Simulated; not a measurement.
# HfBiO4: from a guess to a relaxed structure, part 2 of 3

Aim: relax a trial structure of HfBiO4 and see where it ends.

DFT PBE, scalar-relativistic, plane waves, PAW. Earlier steps stand in the parts before.

**3. Rough relaxation on the coarse mesh**

Changes to input.yaml since step 2:

```diff
@@ -25 +25,6 @@
   eigenvalues: true
+relax:
+  adjacent_minimum: "off"
+  f_tol: 0.04
+  max_steps: 70
+  cell: { stress_tol: 0.4 }
```

On the command line:

```
> dft run input.yaml --threads 1 --pin off --max-ram 2560MiB --backend cpu --events-out ev --progress --plain --runs-dir out
```

Log:

```text
Warning: RAYON_NUM_THREADS=1 ignored (pool sized by the plan → 1); use --threads N
Engine: dft, x86_64-unknown-linux-gnu
Pseudopotentials: kind: paw
Pseudopotential: Hf, paw, valence charge 26, recommended cutoff 420 eV (normal), Hf.paw
Pseudopotential: Bi, paw, valence charge 15, recommended cutoff 420 eV (normal), Bi.paw
Pseudopotential: O, paw, valence charge 6, recommended cutoff 420 eV (normal), O.paw
Functional definition: PBE
  parameter kappa = 0.804
  parameter beta = 0.06672455060314922
  exchange = pbe_x(kappa = kappa, mu = beta*pi^2/3)
  correlation = pbe_c(beta = beta)
Crystal: 6 atoms, lattice volume = 81.803 Å³
Basis set: ecut = 420 eV, 1639 PW (Γ), exchange–correlation on 72×72×72 points (8 copies of the dense FFT grid, shifted against one another)
Bands: 39, of which v1, the nominal top of the filled ones, is band 33 counted from 1 (32 counted from 0)
Symmetry: 24 space group operations
Space group: F-43m (ITA 216), of the structure as read, at distance tolerance 4.3e-5 Å
k-points: 8 of 64 (time reversal used)
Non-local potential: Hf, projectors of the file, l = 0: 3, l = 1: 2, l = 2: 2, l = 3: 3
Non-local potential: Bi, projectors of the file, l = 0: 2, l = 1: 2, l = 2: 2, l = 3: 2
Non-local potential: O, projectors of the file, l = 0: 2, l = 1: 2, l = 2: 1
PAW form: soft (Blöchl's): semilocal exchange-correlation on the pseudo side does not see the compensation charge
PAW one-centre angular grid: Hf, 590 points (default); XC on 64 Gauss nodes
PAW one-centre angular grid: Bi, 590 points (default); XC on 64 Gauss nodes
PAW one-centre angular grid: O, 110 points (default); XC on 64 Gauss nodes
Initial density: superposition of atomic densities (neutral atoms: chi_scale 0, normalization atom), corrected by the library's trained network
Initial wavefunctions: pseudopotential atomic-orbital guess
Functional: x = pbe(κ = 0.804, μ = 0.2195149727645171), c = pbe(β = 0.06672455060314922)
SCF iter   1: F=—  HF=-30374.695235 eV  |F-HF|=—  |Δ(HF+E_count)|=         —  Δρ=2.18e-2  dr2=5.98e-1  ethr=1.77e-3  ⟨swp⟩=5.9  Hψ=1075  notcnv=0
preconditioner: auto → Kerker (q_TF=auto, 2.626 Å⁻¹)  [metal: Δε(μ)=0.064 eV  Ē_g=14.694 eV  σ=0.100 eV  W_gap=0.35  n_scr=26 (ndim 8)  ℏωp=32.6 eV  f_vac=0.000  D(μ)=11.60/eV (n_scr^D=168)]
SCF iter   2: F=—  HF=-30374.659974 eV  |F-HF|=—  |Δ(HF+E_count)|=   3.53e-2  Δρ=6.39e-3  dr2=8.53e-2  ethr=9.20e-4  ⟨swp⟩=1.0  Hψ=376  notcnv=0
SCF iter   3: F=—  HF=-30374.653650 eV  |F-HF|=—  |Δ(HF+E_count)|=   6.32e-3  Δρ=3.10e-3  dr2=1.07e-2  ethr=1.31e-4  ⟨swp⟩=1.0  Hψ=308  notcnv=0  defer=1
SCF iter   4: F=—  HF=-30374.652488 eV  |F-HF|=—  |Δ(HF+E_count)|=   1.16e-3  Δρ=4.68e-4  dr2=1.48e-4  ethr=1.65e-5  ⟨swp⟩=1.6  Hψ=390  notcnv=0  defer=1
SCF iter   5: F=—  HF=-30374.652530 eV  |F-HF|=—  |Δ(HF+E_count)|=   4.18e-5  Δρ=1.82e-4  dr2=2.65e-5  ethr=2.28e-7  ⟨swp⟩=2.1  Hψ=578  notcnv=0  defer=1
SCF iter   6: F=—  HF=-30374.652501 eV  |F-HF|=—  |Δ(HF+E_count)|=   2.84e-5  Δρ=5.33e-5  dr2=2.79e-6  ethr=4.07e-8  ⟨swp⟩=2.4  Hψ=580  notcnv=0  defer=1
SCF iter   7: F=—  HF=-30374.652512 eV  |F-HF|=—  |Δ(HF+E_count)|=   1.09e-5  Δρ=2.53e-5  dr2=6.16e-7  ethr=4.29e-9  ⟨swp⟩=2.0  Hψ=573  notcnv=0  defer=1
SCF iter   8: F=-30374.652512 eV  HF=-30374.652512 eV  |F-HF|=4.08e-8  |Δ(HF+E_count)|=   2.37e-8  Δρ=7.13e-6  dr2=6.17e-8  ethr=1.54e-10  ⟨swp⟩=5.1  Hψ=1426  notcnv=0
SCF 1 converged in 8 iterations: F = -30374.652512 eV  dr2 = 6.17e-8
relax step   1: F+E_penalty+E_count = -30374.65251229 eV  Δ(F+E_penalty+E_count) = +0.000e0 eV  max|allowed force component| = 2.959e-1 eV/Å  Δτ_max = 0.0000 Å  P = -11.477 GPa  Ω = 81.803 Å³  (8 SCF iters, dr2 threshold 1.00e-7 eV, accepted)
Crystal: 6 atoms, lattice volume = 70.416 Å³
Basis set: ecut = 420 eV, 1363 PW (Γ), exchange–correlation on 72×72×72 points (8 copies of the dense FFT grid, shifted against one another)
Initial density: handed on by an earlier stage of this run
Initial wavefunctions: those handed on with the density
SCF iter   1: F=—  HF=-30375.303822 eV  |F-HF|=—  |Δ(HF+E_count)|=         —  Δρ=4.67e-2  dr2=2.94e0  ethr=3.10e-3  ⟨swp⟩=6.9  Hψ=1164  notcnv=0
preconditioner: auto → Kerker (q_TF=auto, 2.692 Å⁻¹)  [metal: Δε(μ)=0.067 eV  Ē_g=15.224 eV  σ=0.100 eV  W_gap=0.36  n_scr=14 (ndim 8)  ℏωp=35.1 eV  f_vac=0.000  D(μ)=7.59/eV (n_scr^D=112)]
SCF iter   2: F=—  HF=-30375.083746 eV  |F-HF|=—  |Δ(HF+E_count)|=   2.20e-1  Δρ=1.81e-2  dr2=5.61e-1  ethr=3.10e-3  ⟨swp⟩=1.0  Hψ=376  notcnv=0
SCF iter   3: F=—  HF=-30375.016803 eV  |F-HF|=—  |Δ(HF+E_count)|=   6.69e-2  Δρ=6.59e-3  dr2=5.46e-2  ethr=8.63e-4  ⟨swp⟩=2.0  Hψ=342  notcnv=0  defer=6
SCF iter   4: F=—  HF=-30375.009553 eV  |F-HF|=—  |Δ(HF+E_count)|=   7.25e-3  Δρ=2.26e-3  dr2=2.07e-3  ethr=8.41e-5  ⟨swp⟩=2.0  Hψ=589  notcnv=0  defer=6
SCF iter   5: F=—  HF=-30375.007411 eV  |F-HF|=—  |Δ(HF+E_count)|=   2.14e-3  Δρ=9.45e-4  dr2=3.06e-4  ethr=3.18e-6  ⟨swp⟩=2.0  Hψ=498  notcnv=0  defer=6
SCF iter   6: F=—  HF=-30375.007617 eV  |F-HF|=—  |Δ(HF+E_count)|=   2.06e-4  Δρ=1.67e-4  dr2=1.54e-5  ethr=4.70e-7  ⟨swp⟩=2.0  Hψ=569  notcnv=0  defer=6
SCF iter   7: F=—  HF=-30375.007621 eV  |F-HF|=—  |Δ(HF+E_count)|=   3.43e-6  Δρ=5.00e-5  dr2=1.61e-6  ethr=2.37e-8  ⟨swp⟩=2.0  Hψ=520  notcnv=0  defer=6
SCF iter   8: F=-30375.007621 eV  HF=-30375.007621 eV  |F-HF|=1.10e-7  |Δ(HF+E_count)|=   3.62e-8  Δρ=1.54e-5  dr2=2.13e-7  ethr=9.23e-10  ⟨swp⟩=9.2  Hψ=1408  notcnv=0
SCF 2 converged in 8 iterations: F = -30375.007621 eV  dr2 = 2.13e-7
relax step   2: F+E_penalty+E_count = -30375.00762063 eV  Δ(F+E_penalty+E_count) = -3.551e-1 eV  max|allowed force component| = 1.486e-2 eV/Å  Δτ_max = 0.0444 Å  P = +6.767 GPa  Ω = 70.416 Å³  energy of the carried Pulay correction = +4.901e-2 eV  (8 SCF iters, dr2 threshold 6.00e-7 eV, accepted)
Crystal: 6 atoms, lattice volume = 74.212 Å³
Basis set: ecut = 420 eV, 1459 PW (Γ), exchange–correlation on 72×72×72 points (8 copies of the dense FFT grid, shifted against one another)
iter 1 solved again at ethr=4.83e-4 eV; its pass at ethr=3.10e-3 eV (dr2=3.14e-1 eV) is discarded
SCF iter   1: F=—  HF=-30375.092365 eV  |F-HF|=—  |Δ(HF+E_count)|=         —  Δρ=1.39e-2  dr2=3.12e-1  ethr=4.83e-4  ⟨swp⟩=1.0  Hψ=1422  notcnv=0
preconditioner: auto → Kerker (q_TF=auto, 2.669 Å⁻¹)  [metal: Δε(μ)=0.040 eV  Ē_g=15.000 eV  σ=0.100 eV  W_gap=0.21  n_scr=26 (ndim 8)  ℏωp=34.2 eV  f_vac=0.000  D(μ)=7.09/eV (n_scr^D=88)]
SCF iter   2: F=—  HF=-30375.065965 eV  |F-HF|=—  |Δ(HF+E_count)|=   2.64e-2  Δρ=6.30e-3  dr2=7.87e-2  ethr=4.80e-4  ⟨swp⟩=1.0  Hψ=312  notcnv=0
SCF iter   3: F=—  HF=-30375.055187 eV  |F-HF|=—  |Δ(HF+E_count)|=   1.08e-2  Δρ=1.62e-3  dr2=3.17e-3  ethr=1.21e-4  ⟨swp⟩=1.8  Hψ=326  notcnv=0
SCF iter   4: F=—  HF=-30375.054780 eV  |F-HF|=—  |Δ(HF+E_count)|=   4.07e-4  Δρ=8.30e-4  dr2=2.44e-4  ethr=4.88e-6  ⟨swp⟩=2.1  Hψ=573  notcnv=0
SCF iter   5: F=—  HF=-30375.054558 eV  |F-HF|=—  |Δ(HF+E_count)|=   2.22e-4  Δρ=2.92e-4  dr2=3.76e-5  ethr=3.75e-7  ⟨swp⟩=2.0  Hψ=510  notcnv=0
SCF iter   6: F=—  HF=-30375.054577 eV  |F-HF|=—  |Δ(HF+E_count)|=   1.85e-5  Δρ=6.34e-5  dr2=1.96e-6  ethr=5.78e-8  ⟨swp⟩=2.0  Hψ=574  notcnv=0
SCF iter   7: F=-30375.054577 eV  HF=-30375.054577 eV  |F-HF|=1.81e-7  |Δ(HF+E_count)|=   4.93e-7  Δρ=1.89e-5  dr2=2.40e-7  ethr=9.23e-10  ⟨swp⟩=5.5  Hψ=1279  notcnv=0
SCF 3 converged in 7 iterations: F = -30375.054577 eV  dr2 = 2.40e-7
relax step   3: F+E_penalty+E_count = -30375.05457704 eV  Δ(F+E_penalty+E_count) = -4.696e-2 eV  max|allowed force component| = 5.434e-2 eV/Å  Δτ_max = 0.0041 Å  P = -0.951 GPa  Ω = 74.212 Å³  energy of the carried Pulay correction = +3.187e-2 eV  (7 SCF iters, dr2 threshold 6.00e-7 eV, accepted)
Crystal: 6 atoms, lattice volume = 73.799 Å³
iter 1 solved again at ethr=1.47e-5 eV; its pass at ethr=3.10e-3 eV (dr2=9.56e-3 eV) is discarded
SCF iter   1: F=—  HF=-30375.059959 eV  |F-HF|=—  |Δ(HF+E_count)|=         —  Δρ=2.89e-3  dr2=9.33e-3  ethr=1.47e-5  ⟨swp⟩=1.0  Hψ=1119  notcnv=0
preconditioner: auto → Kerker (q_TF=auto, 2.671 Å⁻¹)  [metal: Δε(μ)=0.019 eV  Ē_g=15.025 eV  σ=0.100 eV  W_gap=0.11  n_scr=26 (ndim 8)  ℏωp=34.3 eV  f_vac=0.000  D(μ)=7.76/eV (n_scr^D=112)]
SCF iter   2: F=—  HF=-30375.059101 eV  |F-HF|=—  |Δ(HF+E_count)|=   8.57e-4  Δρ=1.14e-3  dr2=1.98e-3  ethr=1.44e-5  ⟨swp⟩=1.0  Hψ=312  notcnv=0
SCF iter   3: F=—  HF=-30375.058798 eV  |F-HF|=—  |Δ(HF+E_count)|=   3.03e-4  Δρ=3.83e-4  dr2=1.66e-4  ethr=3.04e-6  ⟨swp⟩=1.0  Hψ=312  notcnv=0
SCF iter   4: F=—  HF=-30375.058767 eV  |F-HF|=—  |Δ(HF+E_count)|=   3.19e-5  Δρ=1.66e-4  dr2=2.27e-5  ethr=2.55e-7  ⟨swp⟩=2.0  Hψ=575  notcnv=0
SCF iter   5: F=—  HF=-30375.058744 eV  |F-HF|=—  |Δ(HF+E_count)|=   2.22e-5  Δρ=8.16e-5  dr2=4.95e-6  ethr=3.50e-8  ⟨swp⟩=2.0  Hψ=551  notcnv=0
SCF iter   6: F=-30375.058744 eV  HF=-30375.058744 eV  |F-HF|=1.18e-7  |Δ(HF+E_count)|=   3.20e-7  Δρ=1.29e-5  dr2=2.34e-7  ethr=9.23e-10  ⟨swp⟩=3.0  Hψ=1310  notcnv=0
SCF 4 converged in 6 iterations: F = -30375.058744 eV  dr2 = 2.34e-7
relax step   4: F+E_penalty+E_count = -30375.05874392 eV  Δ(F+E_penalty+E_count) = -4.167e-3 eV  max|allowed force component| = 2.794e-2 eV/Å  Δτ_max = 0.0108 Å  P = -0.092 GPa  Ω = 73.799 Å³  energy of the carried Pulay correction = +3.370e-2 eV  (6 SCF iters, dr2 threshold 6.00e-7 eV, accepted)
Basis set: ecut = 420 eV, 1459 PW (Γ), exchange–correlation on 64×64×64 points (8 copies of the dense FFT grid, shifted against one another)
Initial wavefunctions: pseudopotential atomic-orbital guess (no wavefunctions were taken with the density)
iter 1 solved again at ethr=8.38e-8 eV; its pass at ethr=3.10e-3 eV (dr2=5.45e-5 eV) is discarded
SCF iter   1: F=—  HF=-30375.039503 eV  |F-HF|=—  |Δ(HF+E_count)|=         —  Δρ=6.36e-4  dr2=5.08e-5  ethr=8.38e-8  ⟨swp⟩=3.9  Hψ=1993  notcnv=0
preconditioner: auto → Kerker (q_TF=auto, 2.671 Å⁻¹)  [metal: Δε(μ)=0.028 eV  Ē_g=15.023 eV  σ=0.100 eV  W_gap=0.16  n_scr=26 (ndim 8)  ℏωp=34.3 eV  f_vac=0.000  D(μ)=7.49/eV (n_scr^D=112)]
SCF iter   2: F=—  HF=-30375.039553 eV  |F-HF|=—  |Δ(HF+E_count)|=   4.94e-5  Δρ=3.15e-4  dr2=9.58e-6  ethr=7.82e-8  ⟨swp⟩=2.0  Hψ=459  notcnv=0
SCF iter   3: F=—  HF=-30375.039591 eV  |F-HF|=—  |Δ(HF+E_count)|=   3.79e-5  Δρ=6.89e-5  dr2=5.87e-7  ethr=1.47e-8  ⟨swp⟩=2.1  Hψ=546  notcnv=0
SCF iter   4: F=—  HF=-30375.039588 eV  |F-HF|=—  |Δ(HF+E_count)|=   2.88e-6  Δρ=2.42e-5  dr2=1.51e-7  ethr=9.03e-10  ⟨swp⟩=2.0  Hψ=576  notcnv=0
SCF iter   5: F=—  HF=-30375.039588 eV  |F-HF|=—  |Δ(HF+E_count)|=   9.31e-8  Δρ=6.88e-6  dr2=1.26e-8  ethr=2.33e-10  ⟨swp⟩=2.0  Hψ=521  notcnv=0
SCF iter   6: F=-30375.039588 eV  HF=-30375.039588 eV  |F-HF|=9.02e-10  |Δ(HF+E_count)|=   7.05e-9  Δρ=1.19e-6  dr2=1.71e-9  ethr=5.91e-12  ⟨swp⟩=5.1  Hψ=1195  notcnv=0
SCF 5 converged in 6 iterations: F = -30375.039588 eV  dr2 = 1.71e-9
relax step   5: F+E_penalty+E_count = -30375.03958793 eV  Δ(F+E_penalty+E_count) = +1.916e-2 eV  max|allowed force component| = 2.839e-2 eV/Å  Δτ_max = 0.0000 Å  P = -0.558 GPa  Ω = 73.799 Å³  stress off target by 5.58e-1 GPa  SCF on the basis re-selected at this cell (its energy is not comparable with the rows above)  (6 SCF iters)
basis re-selected at this cell: Δ(F+E_penalty+E_count) = +1.916e-2 eV, ΔP = -0.466 GPa vs the last step (what re-selecting the basis moved, of the pressure what is left beyond the Pulay correction that the steps carried, after the strain that the cell walked since its last selection, with what the two solves' SCF thresholds leave and, on support functions, any second-order correction that the steps lacked; it is no measure of the basis error at this ecutwfc). The dense FFT grid was sized anew with the basis: this SCF ran on 32×32×32 points, the steps before it on 36×36×36, so part of this shift can come from that change (see relax.cell in the input reference). This SCF's stress stands 5.58e-1 GPa from its target on what of the cell is left free (relax.cell.stress_tol is 4.00e-1 GPa) and its largest allowed force component is 2.84e-2 eV/Å (relax.f_tol is 4.00e-2 eV/Å): not within both, so this SCF does not close the relaxation
Crystal: 6 atoms, lattice volume = 73.493 Å³
iter 1 solved again at ethr=2.42e-6 eV; its pass at ethr=3.10e-3 eV (dr2=1.58e-3 eV) is discarded
SCF iter   1: F=—  HF=-30375.042219 eV  |F-HF|=—  |Δ(HF+E_count)|=         —  Δρ=9.78e-4  dr2=1.51e-3  ethr=2.42e-6  ⟨swp⟩=2.0  Hψ=1167  notcnv=0
preconditioner: auto → Kerker (q_TF=auto, 2.673 Å⁻¹)  [metal: Δε(μ)=0.073 eV  Ē_g=15.081 eV  σ=0.100 eV  W_gap=0.35  n_scr=26 (ndim 8)  ℏωp=34.4 eV  f_vac=0.000  D(μ)=7.59/eV (n_scr^D=112)]
SCF iter   2: F=—  HF=-30375.042063 eV  |F-HF|=—  |Δ(HF+E_count)|=   1.55e-4  Δρ=5.60e-4  dr2=5.04e-4  ethr=2.33e-6  ⟨swp⟩=1.1  Hψ=313  notcnv=0
SCF iter   3: F=—  HF=-30375.041979 eV  |F-HF|=—  |Δ(HF+E_count)|=   8.44e-5  Δρ=1.28e-4  dr2=2.63e-5  ethr=7.76e-7  ⟨swp⟩=2.2  Hψ=432  notcnv=0
SCF iter   4: F=—  HF=-30375.041968 eV  |F-HF|=—  |Δ(HF+E_count)|=   1.13e-5  Δρ=7.64e-5  dr2=5.11e-6  ethr=4.05e-8  ⟨swp⟩=2.0  Hψ=569  notcnv=0
SCF iter   5: F=—  HF=-30375.041967 eV  |F-HF|=—  |Δ(HF+E_count)|=   2.97e-7  Δρ=2.89e-5  dr2=8.88e-7  ethr=7.86e-9  ⟨swp⟩=2.0  Hψ=459  notcnv=0
SCF iter   6: F=-30375.041967 eV  HF=-30375.041967 eV  |F-HF|=4.64e-8  |Δ(HF+E_count)|=   1.59e-7  Δρ=6.74e-6  dr2=5.90e-8  ethr=9.23e-10  ⟨swp⟩=4.2  Hψ=1023  notcnv=0
SCF 6 converged in 6 iterations: F = -30375.041967 eV  dr2 = 5.90e-8
relax step   6: F+E_penalty+E_count = -30375.04196713 eV  Δ(F+E_penalty+E_count) = -2.379e-3 eV  max|allowed force component| = 1.550e-3 eV/Å  Δτ_max = 0.0041 Å  P = -0.043 GPa  Ω = 73.493 Å³  energy of the carried Pulay correction = +1.389e-3 eV  (6 SCF iters, dr2 threshold 6.00e-7 eV, accepted)
iter 1 solved again at ethr=8.12e-8 eV; its pass at ethr=3.10e-3 eV (dr2=5.28e-5 eV) is discarded
SCF iter   1: F=—  HF=-30375.038621 eV  |F-HF|=—  |Δ(HF+E_count)|=         —  Δρ=9.24e-5  dr2=1.17e-6  ethr=8.12e-8  ⟨swp⟩=3.9  Hψ=1996  notcnv=0
preconditioner: auto → Kerker (q_TF=auto, 2.673 Å⁻¹)  [metal: Δε(μ)=0.076 eV  Ē_g=15.082 eV  σ=0.100 eV  W_gap=0.36  n_scr=26 (ndim 8)  ℏωp=34.4 eV  f_vac=0.000  D(μ)=7.55/eV (n_scr^D=112)]
SCF iter   2: F=—  HF=-30375.038636 eV  |F-HF|=—  |Δ(HF+E_count)|=   1.43e-5  Δρ=4.54e-5  dr2=2.23e-7  ethr=1.80e-9  ⟨swp⟩=2.0  Hψ=508  notcnv=0
SCF iter   3: F=—  HF=-30375.038636 eV  |F-HF|=—  |Δ(HF+E_count)|=   3.64e-7  Δρ=6.82e-6  dr2=1.38e-8  ethr=3.43e-10  ⟨swp⟩=2.0  Hψ=504  notcnv=0
SCF iter   4: F=—  HF=-30375.038636 eV  |F-HF|=—  |Δ(HF+E_count)|=   9.86e-9  Δρ=1.75e-6  dr2=2.85e-9  ethr=2.12e-11  ⟨swp⟩=2.0  Hψ=565  notcnv=0
iter 5 did not close the SCF: its close was put off for the readings that it lacked (scf_convergence_deferred on its scf_iter line)
SCF iter   5: F=-30375.038636 eV  HF=-30375.038636 eV  |F-HF|=9.17e-10  |Δ(HF+E_count)|=   2.01e-9  Δρ=1.08e-6  dr2=1.51e-9  ethr=4.39e-12  ⟨swp⟩=2.0  Hψ=550  notcnv=0
SCF iter   6: F=-30375.038636 eV  HF=-30375.038636 eV  |F-HF|=9.09e-11  |Δ(HF+E_count)|=  2.84e-10  Δρ=3.21e-7  dr2=1.42e-10  ethr=2.33e-12  ⟨swp⟩=2.4  Hψ=973  notcnv=0
SCF 7 converged in 6 iterations: F = -30375.038636 eV  dr2 = 1.42e-10
relax step   7: F+E_penalty+E_count = -30375.03863620 eV  Δ(F+E_penalty+E_count) = +3.331e-3 eV  max|allowed force component| = 1.325e-3 eV/Å  Δτ_max = 0.0000 Å  P = -0.075 GPa  Ω = 73.493 Å³  stress off target by 7.45e-2 GPa  SCF on the basis re-selected at this cell (its energy is not comparable with the rows above)  (6 SCF iters)
basis re-selected at this cell: Δ(F+E_penalty+E_count) = +3.331e-3 eV, ΔP = -0.032 GPa vs the last step (what re-selecting the basis moved, of the pressure what is left beyond the Pulay correction that the steps carried, after the strain that the cell walked since its last selection, with what the two solves' SCF thresholds leave and, on support functions, any second-order correction that the steps lacked; it is no measure of the basis error at this ecutwfc). This SCF's stress stands 7.45e-2 GPa from its target on what of the cell is left free (relax.cell.stress_tol is 4.00e-1 GPa) and its largest allowed force component is 1.33e-3 eV/Å (relax.f_tol is 4.00e-2 eV/Å): within both
SCF converged after 6 iterations
Free energy (F): -30375.038636 eV
Harris-Foulkes:  -30375.038636 eV  (|F-HF|=9.09e-11)
Internal energy: -30375.000906 eV  (E = F + TS)
E sigma→0 (E₀):  -30375.019771 eV
Entropy (-TS):   -0.037730 eV (-6.288 meV/atom)
Fermi energy:    14.111356 eV
--- Per-component energies (eV) ---
  E_band       = -55.713276
  E_kinetic    = 1402.961706
  E_local      = -7652.474390  (includes V_loc(G=0)·N_el)
  E_nonlocal   = -489.846436
  E_hartree    = 3227.250423
  E_xc         = -740.276620
  E_vxc        = -779.001887  (∫ρ·V_xc dr)
  E_paw        = -18213.969472  (= ΣΔE_a)
  E_vpaw       = 1008.138536  (= ΣTr[D̂ρ^β])
  E_aug_tail   = 0.008457  (compensation charges beyond the density's cutoff)
  E_ewald      = -7908.654574
  E_smearing   = -0.037730  (= −TS)
  E_closure    = -0.000000  (closes the sum)
  Σ components = -30375.038636   (vs F -30375.038636, Δ=0.00e0)
--- Forces (eV/Å), atoms counted from 1 ---
  atom   1  Hf     0.00000000    -0.00000000    -0.00000000
  atom   2  Bi    -0.00000000     0.00000000    -0.00000000
  atom   3  O     -0.00132524     0.00132524     0.00132524
  atom   4  O     -0.00132524    -0.00132524    -0.00132524
  atom   5  O      0.00132524    -0.00132524     0.00132524
  atom   6  O      0.00132524     0.00132524    -0.00132524
  max |Σ_I F_I| component: 1.84e-16 eV/Å
--- Stress (GPa, compression-positive) ---
       -0.074550       0.000000       0.000000
        0.000000      -0.074550      -0.000000
        0.000000      -0.000000      -0.074550
  P = ⅓ Tr σ = -0.0745 GPa (-0.745 kbar)
--- Band table (eV; the first three rows and the last of 8) ---
  k-point 0: bands = ["-49.4394", "-18.0205", "-18.0205", "-18.0205", "-9.1626", "-9.1626", "-9.1626", "-9.1244", "-9.1244", "-5.5007", "-2.4769", "-2.4769", "-2.4769", "0.5633", "0.5891", "0.5891", "0.5891", "0.5902", "0.5902", "0.5902", "3.6814", "8.2149", "8.2690", "8.2690", "8.2690", "9.5433", "9.5433", "13.4807", "13.4807", "13.4807", "13.6038", "13.6038", "13.6038", "14.8261", "14.8261", "14.8261", "17.4444", "17.4444", "18.9924"]
  k-point 1: bands = ["-49.4393", "-18.0274", "-18.0208", "-18.0208", "-9.1749", "-9.1636", "-9.1636", "-9.1255", "-9.1255", "-5.1690", "-2.8950", "-2.4885", "-2.4885", "0.5686", "0.5848", "0.5848", "0.5886", "0.5904", "0.5923", "0.5923", "3.2737", "8.4259", "8.4259", "8.5281", "9.6694", "9.8531", "9.8531", "12.5469", "12.5469", "12.7145", "13.5000", "13.8084", "14.1127", "14.1127", "14.7131", "14.7131", "17.1729", "17.1729", "18.0427"]
  k-point 2: bands = ["-49.4392", "-18.0342", "-18.0210", "-18.0210", "-9.1888", "-9.1625", "-9.1625", "-9.1287", "-9.1287", "-4.6477", "-3.4968", "-2.5010", "-2.5010", "0.5702", "0.5835", "0.5835", "0.5905", "0.5908", "0.5908", "0.5911", "3.0378", "8.6766", "8.6793", "8.6793", "10.3075", "10.3075", "10.7528", "11.5297", "11.5297", "12.2536", "13.5187", "14.1770", "14.4341", "14.4341", "14.8025", "14.8025", "16.6054", "16.7458", "16.7458"]
  k-point 7: bands = ["-49.4392", "-18.0294", "-18.0281", "-18.0232", "-9.1828", "-9.1771", "-9.1667", "-9.1365", "-9.1238", "-4.1425", "-3.8118", "-2.6179", "-2.5996", "0.5756", "0.5839", "0.5841", "0.5877", "0.5911", "0.5926", "0.5957", "2.7673", "8.0333", "9.0366", "9.7209", "10.7999", "10.8078", "11.0006", "11.2586", "11.6212", "12.3002", "12.6748", "13.4602", "13.9193", "14.0362", "15.0255", "16.0641", "16.2814", "16.9740", "17.2708"]
--- Relaxed structure (5 steps of the walk, 5 accepted, 2 SCFs on fresh bases) ---
  F+E_penalty+E_count = -30375.03863620 eV   max|allowed force component| = 1.325e-3 eV/Å   (the final SCF, on the basis selected at the relaxed cell)
  cell:  # Å, volume = 73.4930 Å³
    - [-2.9969835256755935e-33, 3.324593917323045, 3.324593917323045]
    - [3.324593917323045, -2.167250607915938e-33, 3.324593917323045]
    - [3.324593917323045, 3.324593917323045, -2.867865168911511e-33]
  atoms:
    - { symbol: Hf, position: [0.7499999999999999, 0.7499999999999999, 0.7499999999999999] }
    - { symbol: Bi, position: [2.559994916615805e-17, 2.5432121915703172e-17, 2.5075489008486562e-17] }
    - { symbol: O, position: [0.8646668464814462, 0.37844438450618473, 0.3784443845061848] }
    - { symbol: O, position: [0.37844438450618473, 0.37844438450618473, 0.37844438450618473] }
    - { symbol: O, position: [0.37844438450618473, 0.8646668464814462, 0.3784443845061848] }
    - { symbol: O, position: [0.37844438450618473, 0.37844438450618473, 0.8646668464814462] }
```

It took 43 s on 1 thread of Intel Xeon at 2.50GHz (Skylake/Cascade Lake), shared host; peak memory 0.38 GiB.

The steps of the relaxation:

| step | E - E(step 1) (eV/cell) | largest force component (eV/Å) | pressure (GPa) | volume (Å³) |
| --- | --- | --- | --- | --- |
| 1 | 0.0000 | 0.2959 | -11.48 | 81.80 |
| 2 | -0.3551 | 0.0149 | 6.77 | 70.42 |
| 3 | -0.4021 | 0.0543 | -0.95 | 74.21 |
| 4 | -0.4062 | 0.0279 | -0.09 | 73.80 |
| 5 | -0.3871 | 0.0284 | -0.56 | 73.80 |
| 6 | -0.3895 | 0.0015 | -0.04 | 73.49 |
| 7 | -0.3861 | 0.0013 | -0.07 | 73.49 |

Step 1 is the start. Steps 5, 7 each repeat the geometry before them on a plane-wave basis chosen anew, so the energy can jump there without any move.

Lengths and angles in the start's conventional setting:

|  | before | after | change |
| --- | --- | --- | --- |
| a (Å) | 6.891 | 6.649 | -3.5 % |
| b (Å) | 6.891 | 6.649 | -3.5 % |
| c (Å) | 6.891 | 6.649 | -3.5 % |
| volume (Å³/atom) | 13.63 | 12.25 | -10.2 % |
| shortest distance (Å) | 2.427 | 2.286 | -5.8 % |
| space group (0.01 Å) | F-43m | F-43m | same |

The run keeps the 24 symmetry operations of the start, so it could not have lowered the symmetry.

[end of part 2 of 3]
